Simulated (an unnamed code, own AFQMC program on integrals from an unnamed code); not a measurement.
**TiCl (doublet): quantum Monte Carlo beside coupled cluster at distance Ti1–Cl2 = 7.575 Å, def2-SVP**

How near does AFQMC come to the top of the ladder for TiCl (doublet)?

Program: unnamed code, Gaussian basis, and an in-house AFQMC program on its integrals; all values are calculated. Level of theory: def2-SVP, frozen cores. These are calculated values, not measurements.

To be run: PBE (unrestricted); PBE0 (unrestricted); B3LYP (unrestricted); B2PLYP (unrestricted); CCSD(T) on ROHF; Phaseless AFQMC, CISD trial on ROHF; CCSD(T) on UHF; CCSDT(Q) on UHF; Phaseless AFQMC, CISD trial on UHF.

5 further runs of the same task are left out: 1 for a known fault of the program, 4 that didn't finish. Runs told in other sessions of the task aren't counted.

### Step 1. The system

The geometry derives from a PBE0/def2-TZVP stationary point (not a proven minimum). One bond is set to the value named and the two fragments are kept rigid.

2 atoms, charge 0, spin multiplicity 2.

Atoms are counted from 1 here; the program's logs count them from 0.

No contacts short enough for the rule that draws bonds.

Geometry (Å):

```xyz
2

Ti    0.00000    0.00000    0.00000
Cl    0.00000    0.00000    7.57500
```

### Step 2. PBE (unrestricted)

Input file in.yaml:

```yaml
crystal:
  periodic: [false, false, false]
  atoms:
    - {symbol: Ti, position_ang: [0.000000, 0.000000, 0.000000]}
    - {symbol: Cl, position_ang: [0.000000, 0.000000, 7.575000]}
basis:
  gaussian: {orbitals: def2-SVP}
magnetization: {spin_polarized: true, initial_magnetization: 1}
hamiltonian: {xc: {name: PBE}}
output: {orbitals: {seedname: orbitals}}
```

The run is started by

```sh
$ dft run in.yaml --threads 1 --pin off --events-out ev --progress --plain --max-ram 1382MiB
```

Log, shortened:

```text
Functional definition: PBE
  name "PBE"
  cite "Perdew, Burke & Ernzerhof, Phys. Rev. Lett. 77, 3865 (1996) doi:10.1103/PhysRevLett.77.3865"
  parent pbe
[...]
508 factors; integrals over basis functions are off by at most 2.2e-4 eV
[...]
mean field -35614.35485911 eV, -1308.8034007954 hartree, gradient 1.8e-6 eV, S^2 2.082988; 29 other end points of the search recorded, 0 dependent functions left out
reference -35614.35490892 eV, -1308.8034026262 hartree; 20, 19 occupied and 29, 30 virtual orbitals, 508 factors
Total energy: -35614.35490892 eV, -1308.8034026262 hartree
```

Wall time 1.7 min (1 thread of AMD EPYC 9R45 (Zen 5), shared host).

From the report: ⟨S²⟩ of the determinant 2.083 (pure doublet: 0.75). The determinant of PBE (⟨S²⟩ 2.08) is far from a pure spin state, so its energy mixes those of several spin states; that is harmless only where they are near-degenerate.

### Step 3. PBE0 (unrestricted)

Edit in.yaml of step 2 so:

```diff
@@ -8,3 +8,3 @@
 magnetization: {spin_polarized: true, initial_magnetization: 1}
-hamiltonian: {xc: {name: PBE}}
+hamiltonian: {xc: {name: PBE0}}
 output: {orbitals: {seedname: orbitals}}
```

Launched as before.

Log, shortened:

```text
Functional definition: PBE0
  name "PBE0"
  cite "Adamo & Barone, J. Chem. Phys. 110, 6158 (1999) doi:10.1063/1.478522"
  cite "Perdew, Burke & Ernzerhof, Phys. Rev. Lett. 77, 3865 (1996) doi:10.1103/PhysRevLett.77.3865"
  parent pbe
[...]
508 factors; integrals over basis functions are off by at most 2.2e-4 eV
[...]
mean field -35616.31599940 eV, -1308.8754713719 hartree, gradient 2.7e-7 eV, S^2 1.752989; 22 other end points of the search recorded, 0 dependent functions left out
reference -35616.31603427 eV, -1308.8754726532 hartree; 20, 19 occupied and 29, 30 virtual orbitals, 508 factors
Total energy: -35616.31603427 eV, -1308.8754726532 hartree
```

Run time: 95 s. Hardware: 1 thread of AMD EPYC 9R45 (Zen 5), shared host.

From the report: ⟨S²⟩ of the determinant 1.753 (pure doublet: 0.75). The determinant of PBE0 (⟨S²⟩ 1.75) is far from a pure spin state, so its energy mixes those of several spin states; that is harmless only where they are near-degenerate.

### Step 4. B3LYP (unrestricted)

Edit in.yaml of step 3 so:

```diff
@@ -8,3 +8,2 @@
 magnetization: {spin_polarized: true, initial_magnetization: 1}
-hamiltonian: {xc: {name: PBE0}}
-output: {orbitals: {seedname: orbitals}}
+hamiltonian: {xc: {name: B3LYP}}
```

The command is unchanged.

Log, shortened:

```text
Functional definition: B3LYP
  name "B3LYP"
  cite "Stephens, Devlin, Chabalowski & Frisch, J. Phys. Chem. 98, 11623 (1994) doi:10.1021/j100096a001"
  cite "Becke, Phys. Rev. A 38, 3098 (1988) doi:10.1103/PhysRevA.38.3098"
  cite "Lee, Yang & Parr, Phys. Rev. B 37, 785 (1988) doi:10.1103/PhysRevB.37.785"
  cite "Vosko, Wilk & Nusair, Can. J. Phys. 58, 1200 (1980) doi:10.1139/p80-159"
[...]
508 factors; integrals over basis functions are off by at most 2.2e-4 eV
[...]
mean field -35626.97809891 eV, -1309.2672963019 hartree, gradient 7.2e-6 eV, S^2 1.752104; 22 other end points of the search recorded, 0 dependent functions left out
reference -35626.97835545 eV, -1309.2673057295 hartree; 20, 19 occupied and 29, 30 virtual orbitals, 508 factors
Total energy: -35626.97835545 eV, -1309.2673057295 hartree
```

Run time: 77 s. Hardware: 1 thread of AMD EPYC 9R45 (Zen 5), shared host.

From the report: ⟨S²⟩ of the determinant 1.752 (pure doublet: 0.75). The determinant of B3LYP (⟨S²⟩ 1.75) is far from a pure spin state, so its energy mixes those of several spin states; that is harmless only where they are near-degenerate.

### Step 5. B2PLYP (unrestricted)

Edit in.yaml of step 4 so:

```diff
@@ -8,2 +8,3 @@
 magnetization: {spin_polarized: true, initial_magnetization: 1}
-hamiltonian: {xc: {name: B3LYP}}
+hamiltonian: {xc: {name: B2PLYP}}
+correlation: {electrons: outside_noble_gas}
```

The command is unchanged.

Log, shortened:

```text
Functional definition: B2PLYP
  name "B2PLYP"
  cite "Grimme, J. Chem. Phys. 124, 034108 (2006) doi:10.1063/1.2148954"
  cite "Becke, Phys. Rev. A 38, 3098 (1988) doi:10.1103/PhysRevA.38.3098"
  cite "Lee, Yang & Parr, Phys. Rev. B 37, 785 (1988) doi:10.1103/PhysRevB.37.785"
[...]
508 factors; integrals over basis functions are off by at most 2.2e-4 eV
[...]
mean field -35614.08872626 eV, -1308.7936205936 hartree, gradient 2.9e-10 eV, S^2 1.755951; 27 other end points of the search recorded, 0 dependent functions left out
14 core orbitals not correlated: weight in the atoms' cores, before any rotation towards them, 1.000 or more for the frozen orbitals, at most 0.000 for the correlated occupied ones
reference -35614.08888481 eV, -1308.7936264202 hartree; 6, 5 occupied and 29, 30 virtual orbitals, 508 factors
second order -4.61237481 eV of doubles, -0.00000000 eV of singles
Total energy: -35615.33422601 eV, -1308.8393918651 hartree
```

Wall time 2.4 min (1 thread of AMD EPYC 9R45 (Zen 5), shared host).

From the report: ⟨S²⟩ of the determinant 1.756 (pure doublet: 0.75). The determinant of B2PLYP (⟨S²⟩ 1.76) is far from a pure spin state, so its energy mixes those of several spin states; that is harmless only where they are near-degenerate.

### Step 6. CCSD(T) on ROHF

Input file in.yaml:

```yaml
crystal:
  periodic: [false, false, false]
  atoms:
    - {symbol: Ti, position_ang: [0.000000, 0.000000, 0.000000]}
    - {symbol: Cl, position_ang: [0.000000, 0.000000, 7.575000]}
basis:
  gaussian: {orbitals: def2-SVP}
magnetization: {spin_polarized: false, initial_magnetization: 1}
correlation: {method: ccsd_t, electrons: outside_noble_gas, hamiltonian_folder: ham}
```

Launched as before.

Log, shortened:

```text
Functional definition: HF
  name "HF"
  cite "Fock, Z. Phys. 61, 126 (1930) doi:10.1007/BF01340294"
  parent pbe
[...]
508 factors; integrals over basis functions are off by at most 2.2e-4 eV
[...]
mean field -35579.29658759 eV, -1307.5150330804 hartree, gradient 5.3e-6 eV, S^2 0.750000; 52 other end points of the search recorded, 0 dependent functions left out
[...]
determinant -35579.29658759 eV, -1307.5150330804 hartree, with singles and doubles -35584.67268137 eV, -1307.7126008828 hartree
determinant -35579.29648032 eV, -1307.5150291382 hartree, with singles and doubles -35584.66222911 eV, -1307.7122167693 hartree
determinant -35579.29639916 eV, -1307.5150261559 hartree, with singles and doubles -35584.66215400 eV, -1307.7122140093 hartree
determinant -35579.29639237 eV, -1307.5150259065 hartree, with singles and doubles -35584.67260385 eV, -1307.7125980342 hartree
[...]
determinant -35579.25834694 eV, -1307.5136277624 hartree, with singles and doubles -35584.73935430 eV, -1307.7150510678 hartree
determinant -35575.72284268 eV, -1307.3837003776 hartree, with singles and doubles -35586.18252433 eV, -1307.7680865883 hartree
unrestricted determinant -35581.78837895 eV, -1307.6066047239 hartree, S^2 1.7631
14 core orbitals not correlated: weight in the atoms' cores, before any rotation towards them, 1.000 or more for the frozen orbitals, at most 0.000 for the correlated occupied ones
reference -35575.72284268 eV, -1307.3837003776 hartree; 6, 5 occupied and 29, 30 virtual orbitals, 508 factors
second order -9.92343524 eV of doubles, -0.03028999 eV of singles
cycle   1  -10.45968230 eV  change   -6.6e-7 eV  update   1.5e-6
cycle   2  -10.45968174 eV  change    5.6e-7 eV  update   1.3e-6
perturbative correction -0.24407889 eV, -0.0089697337 hartree
WARN: the results are in doubt because among natural orbitals full CI differs from the method by +0.099 eV
Total energy: -35586.42660331 eV, -1307.7770563254 hartree
In doubt: among natural orbitals full CI differs from the method by +0.099 eV
```

It took 37 s on 1 thread of AMD EPYC 9R45 (Zen 5), shared host.

From the report: correlation -10.7038 eV; T1 0.435; largest double amplitude 0.14. The program marks this result as in doubt; its last lines say why.

This run also writes the integrals to the folder ham.

### Step 7. Phaseless AFQMC, CISD trial on ROHF

It reads the integrals that the CCSD(T) run on this determinant wrote.

The run is started by

```sh
$ afqmc ham --method phaseless --trial cisd --walkers 60 --populations 1 --least-time 40 --time-step 0.005 --steps-per-block 50 --equilibration-blocks 40 --max-blocks 300 --target-error 0.0008 --factor-cut 1e-05 --start spin_pure --seed 5230 --release-times 0.24,0.6,1.2,2,3,4.2 --release-step 0.04 --release-every 4 --taylor-order 6
```

Log:

```text
orbitals 35  electrons 6 5  factors 249 of 508
reference energy -1307.38370038 Eh
CCSD correlation -0.37911404 Eh in 77 cycles, weight of the determinant in the CISD state 0.0945
energy of the start -1307.762816 Eh
 block  time / (1/Eh)  mean weight  energy / Eh
     1     0.250  1.0001  -1307.746014
     2     0.500  0.9983  -1307.741709
     3     0.750  1.0008  -1307.745829
     4     1.000  0.9992  -1307.746090
     5     1.250  1.0000  -1307.738341
     6     1.500  0.9991  -1307.739510
     7     1.750  1.0003  -1307.752777
     8     2.000  0.9983  -1307.745809
     9     2.250  0.9977  -1307.743104
    10     2.500  1.0016  -1307.745122
    17     4.250  1.0005  -1307.771807
    25     6.250  1.0002  -1307.727529
    33     8.250  1.0017  -1307.732784
    41    10.250  1.0023  -1307.730581
    49    12.250  0.9961  -1307.703973
    57    14.250  0.9995  -1307.713832
    65    16.250  1.0019  -1307.669359
    73    18.250  1.0020  -1307.706201
    81    20.250  1.0000  -1307.742338
    89    22.250  0.9857  -1307.737117
    97    24.250  1.0013  -1307.687994
   105    26.250  0.9973  -1307.647506
   113    28.250  0.9826  -1307.603099
   121    30.250  1.0007  -1307.704277
   129    32.250  1.0016  -1307.694829
   137    34.250  1.0006  -1307.731675
   145    36.250  0.9948  -1307.683326
   153    38.250  1.0013  -1307.697023
   161    40.250  0.9976  -1307.677657
   169    42.250  1.0031  -1307.632878
   177    44.250  1.0022  -1307.719260
   185    46.250  1.0026  -1307.774913
   193    48.250  0.9915  -1307.730779
   201    50.250  1.0012  -1307.768623
   209    52.250  0.9966  -1307.690387
   217    54.250  1.0025  -1307.728628
   225    56.250  1.0036  -1307.720460
   233    58.250  1.0058  -1307.693212
   241    60.250  1.0013  -1307.758135
   249    62.250  1.0006  -1307.639902
   257    64.250  1.0009  -1307.709517
   265    66.250  1.0003  -1307.735977
   273    68.250  1.0027  -1307.687628
   281    70.250  0.9981  -1307.722896
   289    72.250  0.9980  -1307.750264
   297    74.250  0.9985  -1307.764912
   305    76.250  1.0014  -1307.737031
   313    78.250  0.9998  -1307.674564
   321    80.250  1.0029  -1307.759256
   329    82.250  1.0011  -1307.723640
   337    84.250  0.9970  -1307.698733
blocks merged  error / Eh  count
     1  0.002418  300
     2  0.002805  150
     4  0.003298  75
     8  0.003748  37
    16  0.003577  18
    32  0.002985  9
released: time / (1/Eh)  energy / Eh  error  mean overlap
  0.24  -1307.716572  0.006127  1.0063
  0.60  -1307.720552  0.007771  0.9931
  1.20  -1307.728222  0.007258  1.0489
  2.00  -1307.733817  0.008955  1.0315
  3.00  -1307.734626  0.018316  1.0773
  4.20  -1307.838365  0.098013  1.0281
energy -1307.716318 +/- 0.003748 Eh
```

Energy -35584.7738 ± 0.1020 eV. The run doesn't count as converged. Caveats: constraint bias not in the error; error above the target; amplitudes from another CCSD root; large difference.

### Step 8. CCSD(T) on UHF

Edit in.yaml of step 6 so:

```diff
@@ -7,3 +7,3 @@
   gaussian: {orbitals: def2-SVP}
-magnetization: {spin_polarized: false, initial_magnetization: 1}
+magnetization: {spin_polarized: true, initial_magnetization: 1}
 correlation: {method: ccsd_t, electrons: outside_noble_gas, hamiltonian_folder: ham}
```

The run is started by

```sh
$ dft run in.yaml --threads 1 --pin off --events-out ev --progress --plain --max-ram 1382MiB
```

Log, shortened:

```text
Functional definition: HF
  name "HF"
  cite "Fock, Z. Phys. 61, 126 (1930) doi:10.1007/BF01340294"
  parent pbe
[...]
508 factors; integrals over basis functions are off by at most 2.2e-4 eV
[...]
mean field -35581.78837895 eV, -1307.6066047239 hartree, gradient 2.0e-10 eV, S^2 1.763131; 100 other end points of the search recorded, 0 dependent functions left out
determinant -35581.78837895 eV, -1307.6066047239 hartree, with singles and doubles -35586.30611902 eV, -1307.7726286094 hartree
determinant -35581.78836431 eV, -1307.6066041859 hartree, with singles and doubles -35586.30610484 eV, -1307.7726280882 hartree
determinant -35581.78835359 eV, -1307.6066037919 hartree, with singles and doubles -35586.30609491 eV, -1307.7726277234 hartree
determinant -35581.78821223 eV, -1307.6065985972 hartree, with singles and doubles -35586.30626764 eV, -1307.7726340709 hartree
[...]
determinant -35580.81624592 eV, -1307.5708794941 hartree, with singles and doubles -35585.99749485 eV, -1307.7612868803 hartree
determinant -35580.81618616 eV, -1307.5708772981 hartree, with singles and doubles -35585.99746165 eV, -1307.7612856604 hartree
determinant -35580.81617246 eV, -1307.5708767946 hartree, with singles and doubles -35585.99742292 eV, -1307.7612842368 hartree
determinant -35580.81607354 eV, -1307.5708731594 hartree, with singles and doubles -35585.99739967 eV, -1307.7612833826 hartree
14 core orbitals not correlated: weight in the atoms' cores, before any rotation towards them, 1.000 or more for the frozen orbitals, at most 0.000 for the correlated occupied ones
reference -35581.78837895 eV, -1307.6066047239 hartree; 6, 5 occupied and 29, 30 virtual orbitals, 508 factors
second order -3.72166938 eV of doubles, -0.00000000 eV of singles
cycle   1  -4.51925376 eV  change   -5.3e-7 eV  update   3.3e-6
perturbative correction -0.04984243 eV, -0.0018316754 hartree
Total energy: -35586.35747513 eV, -1307.7745159117 hartree
```

Run time: 63 s. Hardware: 1 thread of AMD EPYC 9R45 (Zen 5), shared host.

From the report: ⟨S²⟩ of the determinant 1.763 (pure doublet: 0.75); correlation -4.5691 eV; T1 0.015; largest double amplitude 0.14. The determinant of CCSD(T) (⟨S²⟩ 1.76) is far from a pure spin state, so its energy mixes those of several spin states; high orders of coupled cluster remove much of that, low ones don't.

This run also writes the integrals to the folder ham.

### Step 9. CCSDT(Q) on UHF

Edit in.yaml of step 8 so:

```diff
@@ -8,2 +8,2 @@
 magnetization: {spin_polarized: true, initial_magnetization: 1}
-correlation: {method: ccsd_t, electrons: outside_noble_gas, hamiltonian_folder: ham}
+correlation: {method: ccsdt_q, electrons: outside_noble_gas}
```

The command is unchanged.

Log, shortened:

```text
Functional definition: HF
  name "HF"
  cite "Fock, Z. Phys. 61, 126 (1930) doi:10.1007/BF01340294"
  parent pbe
[...]
794 factors; integrals over basis functions are off by at most 7.8e-8 eV
[...]
mean field -35581.78838529 eV, -1307.6066049570 hartree, gradient 2.9e-10 eV, S^2 1.763131; 97 other end points of the search recorded, 0 dependent functions left out
determinant -35581.78838529 eV, -1307.6066049570 hartree, with singles and doubles -35586.30627451 eV, -1307.7726343236 hartree
determinant -35581.78837065 eV, -1307.6066044190 hartree, with singles and doubles -35586.30625957 eV, -1307.7726337744 hartree
determinant -35581.78835994 eV, -1307.6066040254 hartree, with singles and doubles -35586.30624982 eV, -1307.7726334161 hartree
determinant -35581.78821817 eV, -1307.6065988154 hartree, with singles and doubles -35586.30642193 eV, -1307.7726397410 hartree
[...]
determinant -35580.81625107 eV, -1307.5708796835 hartree, with singles and doubles -35585.99765056 eV, -1307.7612926024 hartree
determinant -35580.81617697 eV, -1307.5708769601 hartree, with singles and doubles -35585.99757871 eV, -1307.7612899621 hartree
determinant -35580.81607870 eV, -1307.5708733489 hartree, with singles and doubles -35585.99755197 eV, -1307.7612889793 hartree
14 core orbitals not correlated: weight in the atoms' cores, before any rotation towards them, 1.000 or more for the frozen orbitals, at most 0.000 for the correlated occupied ones
reference -35581.78838529 eV, -1307.6066049570 hartree; 6, 5 occupied and 29, 30 virtual orbitals, 794 factors
second order -3.72177474 eV of doubles, -0.00000000 eV of singles
cycle   1  -4.28645351 eV  change   -5.6e-1 eV  update   7.4e-2
[...]
cycle  91  -4.58567113 eV  change  -6.4e-11 eV  update   1.3e-6
perturbative correction -0.00368278 eV, -0.0001353398 hartree
Total energy: -35586.37773921 eV, -1307.7752606026 hartree
```

It took 2.1 min on 1 thread of AMD EPYC 9R45 (Zen 5), shared host; peak memory 0.56 GiB.

From the report: ⟨S²⟩ of the determinant 1.763 (pure doublet: 0.75); correlation -4.5894 eV; T1 0.015; largest double amplitude 0.14. The determinant of CCSDT(Q) (⟨S²⟩ 1.76) is far from a pure spin state, so its energy mixes those of several spin states; high orders of coupled cluster remove much of that, low ones don't.

### Step 10. Phaseless AFQMC, CISD trial on UHF

It reads the integrals that the CCSD(T) run on this determinant wrote.

The run is started by

```sh
$ afqmc ham --method phaseless --trial cisd --walkers 60 --populations 1 --least-time 40 --time-step 0.005 --steps-per-block 50 --equilibration-blocks 40 --max-blocks 300 --target-error 0.0008 --factor-cut 1e-05 --start spin_pure --seed 5230 --release-times 0.24,0.6,1.2,2,3,4.2 --release-step 0.04 --release-every 4 --taylor-order 6
```

Log:

```text
orbitals 35  electrons 6 5  factors 249 of 508
reference energy -1307.60660472 Eh
CCSD correlation -0.16607993 Eh in 13 cycles, weight of the determinant in the CISD state 0.8858
energy of the start -1307.772427 Eh
 block  time / (1/Eh)  mean weight  energy / Eh
     1     0.250  1.0014  -1307.770614
     2     0.500  0.9990  -1307.771012
     3     0.750  1.0017  -1307.771448
     4     1.000  0.9994  -1307.771476
     5     1.250  0.9993  -1307.772739
     6     1.500  0.9990  -1307.773461
     7     1.750  1.0020  -1307.773254
     8     2.000  0.9991  -1307.773753
     9     2.250  0.9998  -1307.773917
    10     2.500  1.0019  -1307.773642
    11     2.750  0.9998  -1307.772551
    16     4.000  0.9991  -1307.773034
    21     5.250  1.0000  -1307.773719
    26     6.500  0.9995  -1307.772578
    31     7.750  0.9992  -1307.774085
    36     9.000  0.9989  -1307.776197
    41    10.250  1.0018  -1307.774329
    46    11.500  1.0009  -1307.774701
    51    12.750  1.0000  -1307.775360
    56    14.000  1.0005  -1307.775785
    61    15.250  0.9995  -1307.777776
    66    16.500  1.0004  -1307.776071
    71    17.750  1.0000  -1307.774711
    76    19.000  0.9885  -1307.771904
    81    20.250  1.0008  -1307.773554
    86    21.500  1.0008  -1307.772443
    91    22.750  1.0003  -1307.772877
    96    24.000  0.9967  -1307.780557
   101    25.250  0.9978  -1307.777800
   106    26.500  1.0003  -1307.773825
   111    27.750  1.0016  -1307.773778
   116    29.000  1.0002  -1307.776320
   121    30.250  0.9995  -1307.779145
   126    31.500  0.9956  -1307.779398
   131    32.750  1.0024  -1307.772738
   136    34.000  0.9982  -1307.774876
   141    35.250  1.0006  -1307.776678
   146    36.500  1.0008  -1307.773939
   151    37.750  1.0008  -1307.768921
   156    39.000  1.0033  -1307.777863
   161    40.250  1.0019  -1307.788767
   166    41.500  1.0008  -1307.772327
   171    42.750  0.9993  -1307.774499
   176    44.000  1.0015  -1307.772409
   181    45.250  0.9991  -1307.776788
   186    46.500  0.9998  -1307.771659
   191    47.750  0.9974  -1307.771700
   196    49.000  1.0000  -1307.770158
blocks merged  error / Eh  count
     1  0.000238  160
     2  0.000280  80
     4  0.000344  40
     8  0.000394  20
    16  0.000475  10
released: time / (1/Eh)  energy / Eh  error  mean overlap
  0.24  -1307.775405  0.000490  1.0111
  0.60  -1307.775149  0.000393  1.0086
  1.20  -1307.774865  0.000590  1.0273
  2.00  -1307.776470  0.000833  0.9917
  3.00  -1307.774448  0.000911  1.0000
  4.20  -1307.778461  0.001889  0.9587
energy -1307.775064 +/- 0.000394 Eh
```

Energy -35586.3724 ± 0.0107 eV. Caveats: constraint bias not in the error. The error still grows with block length (0.0094 to 0.0129 eV), so the bar may be too small.

### Step 11. All levels side by side

On the UHF determinant, counted from CCSDT(Q) (a yardstick, not exact):

| level | energy (eV) | from CCSDT(Q) (meV) | statistical error (meV) |
| --- | --- | --- | --- |
| HF | -35581.7884 | +4589.4 |  |
| MP2 | -35585.5100 | +867.7 |  |
| CCSD | -35586.3076 | +70.1 |  |
| CCSD(T) | -35586.3575 | +20.3 |  |
| CCSDT(Q) | -35586.3777 | 0.0 |  |
| Phaseless AFQMC, CISD trial, step 0.005, 60 walkers | -35586.3724 | +5.3 | 10.7 |

The functionals' totals stand on their own zeros and serve differences with other points: PBE -35614.355 eV; PBE0 -35616.316 eV; B3LYP -35626.978 eV; B2PLYP -35615.334 eV.

### Step 12. Summary of results

| quantity | value |
| --- | --- |
| CCSD(T) on UHF from CCSDT(Q) | +20.3 meV |
| Phaseless AFQMC, CISD trial on UHF from CCSDT(Q) | +5.3 ± 10.7 meV |

What this shows: On UHF the phaseless walk with the CISD trial lies +5.3 meV from CCSDT(Q), within three error bars. Error bars are statistical and leave out the constraint, the time step and what remains of the start.
